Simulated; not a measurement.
# C2H6BFO: Born-Oppenheimer dynamics

What does C2H6BFO do in its first 10 fs at constant energy, with the temperature set to 1000 K?

The runs use an electronic-structure code, Gaussian basis; BLYP/6-31G*.

## (1) The geometry

The structure was relaxed beforehand with PBE0-D4 in a triple-zeta def2 set.

SMILES `COB(C)F`, 11 atoms, charge 0, spin multiplicity 1.

Atoms are counted from 1 here; the program's logs count them from 0.

Bond lengths: C1–O2 1.408 Å, C1–H6 1.092 Å, C1–H7 1.092 Å, C1–H8 1.093 Å, O2–B3 1.348 Å, B3–C4 1.569 Å, B3–F5 1.335 Å, C4–H9 1.094 Å, C4–H10 1.090 Å, C4–H11 1.094 Å. Angles: O2–C1–H6 109.0°, O2–C1–H7 108.9°, O2–C1–H8 112.4°, H6–C1–H7 108.6°, H6–C1–H8 108.9°, H7–C1–H8 108.9°, C1–O2–B3 123.8°, O2–B3–C4 126.0°, O2–B3–F5 114.4°, C4–B3–F5 119.6°, B3–C4–H9 111.5°, B3–C4–H10 111.3°, B3–C4–H11 111.4°, H9–C4–H10 108.1°, H9–C4–H11 106.4°, H10–C4–H11 108.0°.

## (2) The run

in.yaml reads:

```yaml
crystal:
  periodic: [false, false, false]
  atoms:
    - {symbol: C, position_ang: [-1.364394, 0.711106, 0.538476]}
    - {symbol: O, position_ang: [-0.241034, 1.227789, -0.135297]}
    - {symbol: B, position_ang: [0.818583, 0.482667, -0.508872]}
    - {symbol: C, position_ang: [0.993226, -1.057861, -0.270558]}
    - {symbol: F, position_ang: [1.779226, 1.165201, -1.136042]}
    - {symbol: H, position_ang: [-1.458467, 1.207123, 1.506862]}
    - {symbol: H, position_ang: [-2.259069, 0.924278, -0.050042]}
    - {symbol: H, position_ang: [-1.294037, -0.367678, 0.698148]}
    - {symbol: H, position_ang: [0.947554, -1.307033, 0.794024]}
    - {symbol: H, position_ang: [1.947438, -1.412793, -0.660077]}
    - {symbol: H, position_ang: [0.196274, -1.629799, -0.756023]}
basis:
  gaussian: {orbitals: "6-31G*"}
hamiltonian: {xc: {name: BLYP}}
md: {timestep: 0.5 fs, n_steps: 20, ensemble: nve, temperature: 1000, initial_velocities: maxwell_boltzmann, seed: 448}
```

Started as:

```sh
$ dft run in.yaml --threads 4 --pin off --events-out ev --progress --plain --max-ram 10444MiB
```

Output, shortened:

```text
Functional definition: BLYP
  name "BLYP"
  cite "Becke, Phys. Rev. A 38, 3098 (1988) doi:10.1103/PhysRevA.38.3098"
  cite "Lee, Yang & Parr, Phys. Rev. B 37, 785 (1988) doi:10.1103/PhysRevB.37.785"
[...]
1006 factors; their error is unknown
[...]
mean field -7612.54416866 eV, -279.7558382306 hartree, gradient 8.6e-6 eV, S^2 0.000000; 0 other end points of the search recorded, 0 dependent functions left out
[...]
reference -7612.54441581 eV, -279.7558473129 hartree; 20, 20 occupied and 67, 67 virtual orbitals, 1006 factors
md step     0: t =     0.00 fs  T =  1000.0 K  F+E_penalty+E_count = -7612.54416866 eV  E_kin = 1.163340 eV  conserved = -7611.38082867 eV  (28 SCF iters)
[...]
md step     5: t =     2.50 fs  T =   660.1 K  F+E_penalty+E_count = -7612.14492479 eV  E_kin = 0.767933 eV  conserved = -7611.37699205 eV  (32 SCF iters)
[...]
md step    10: t =     5.00 fs  T =   352.8 K  F+E_penalty+E_count = -7611.78814119 eV  E_kin = 0.410417 eV  conserved = -7611.37772460 eV  (32 SCF iters)
[...]
md step    15: t =     7.50 fs  T =   198.5 K  F+E_penalty+E_count = -7611.60679635 eV  E_kin = 0.230938 eV  conserved = -7611.37585862 eV  (32 SCF iters)
[...]
md step    19: t =     9.50 fs  T =   451.1 K  F+E_penalty+E_count = -7611.90289666 eV  E_kin = 0.524788 eV  conserved = -7611.37810838 eV  (31 SCF iters)
[...]
md step    20: t =    10.00 fs  T =   528.5 K  F+E_penalty+E_count = -7611.99378509 eV  E_kin = 0.614874 eV  conserved = -7611.37891128 eV  (30 SCF iters)
Total energy: -7611.99403030 eV, -279.7356210186 hartree
Atom 0 at    -1.367495     0.667427     0.568404 Å, force    -0.285811     1.082387    -1.411525 eV/Å
Atom 1 at    -0.196384     1.254460    -0.166596 Å, force    -2.141317    -1.390088     1.133698 eV/Å
Atom 2 at     0.765575     0.405301    -0.567228 Å, force     2.756274     3.665885    -0.373832 eV/Å
Atom 3 at     1.007459    -1.028615    -0.240588 Å, force    -0.494419    -1.869291    -0.311122 eV/Å
Atom 4 at     1.777981     1.184224    -1.119697 Å, force    -0.276871    -0.819079    -0.311755 eV/Å
Atom 5 at    -1.373001     1.096577     1.562021 Å, force     0.130908     0.016812     0.644168 eV/Å
Atom 6 at    -2.199043     1.127604     0.007584 Å, force    -0.327509    -0.309261     0.288282 eV/Å
Atom 7 at    -1.526073    -0.442516     0.595797 Å, force     0.669538     0.580070    -0.182169 eV/Å
Atom 8 at     0.860163    -1.161721     0.840515 Å, force     0.303813    -0.363341     0.107467 eV/Å
Atom 9 at     1.932256    -1.487952    -0.647836 Å, force    -0.293009     0.225984     0.375007 eV/Å
Atom 10 at     0.135984    -1.498066    -0.724372 Å, force    -0.041595    -0.820078     0.041782 eV/Å
Dipole moment:    -0.446568    -0.418017     0.258025 e Å
```

Run time: 19 s. Hardware: 4 threads of Arm Neoverse V1, shared host.

## (3) The trajectory

Step by step, with energies from the first frame:

```tsv
time (fs)	T (K)	potential (meV)	conserved (meV)	C4–H10 (Å)
0.0	1000	0.0	0.00	1.090
0.5	970	34.8	0.47	1.073
1.0	908	108.2	1.46	1.059
1.5	826	204.7	2.63	1.048
2.0	740	306.3	3.53	1.043
2.5	660	399.2	3.84	1.043
3.0	592	478.5	3.59	1.048
3.5	532	547.7	3.10	1.059
4.0	474	614.2	2.76	1.073
4.5	415	683.5	2.77	1.089
5.0	353	756.0	3.10	1.106
5.5	292	826.9	3.63	1.122
6.0	240	888.2	4.19	1.136
6.5	203	931.4	4.64	1.147
7.0	188	949.2	4.92	1.154
7.5	199	937.4	4.97	1.157
8.0	235	895.1	4.76	1.155
8.5	294	826.0	4.28	1.149
9.0	369	737.6	3.57	1.139
9.5	451	641.3	2.72	1.126
10.0	529	550.4	1.92	1.110
```

Positions (Å) and forces (eV/Å) at 10.0 fs:

```xyz
11

C    -1.367    0.667    0.568   -0.286    1.082   -1.412
O    -0.196    1.254   -0.167   -2.141   -1.390    1.134
B     0.766    0.405   -0.567    2.756    3.666   -0.374
C     1.007   -1.029   -0.241   -0.494   -1.869   -0.311
F     1.778    1.184   -1.120   -0.277   -0.819   -0.312
H    -1.373    1.097    1.562    0.131    0.017    0.644
H    -2.199    1.128    0.008   -0.328   -0.309    0.288
H    -1.526   -0.443    0.596    0.670    0.580   -0.182
H     0.860   -1.162    0.841    0.304   -0.363    0.107
H     1.932   -1.488   -0.648   -0.293    0.226    0.375
H     0.136   -1.498   -0.724   -0.042   -0.820    0.042
```

## (4) Outcome

| quantity | value |
| --- | --- |
| length | 20 steps of 0.5 fs |
| temperature, first and last frame | 1000, 529 K |
| temperature, second half | mean 305 K, from 188 to 529 K |
| swing of the potential | 949 meV |
| largest change of the conserved energy | 4.97 meV |
| range of C4–H10 | 1.043 to 1.157 Å |

What this shows: The conserved energy moves by 4.97 meV, 0.5 % of the potential's swing, so the step is short enough for this stretch. C4–H10 swings as far as any bond, by 0.11 Å; no bond breaks. A run of 10 fs gives no averages.
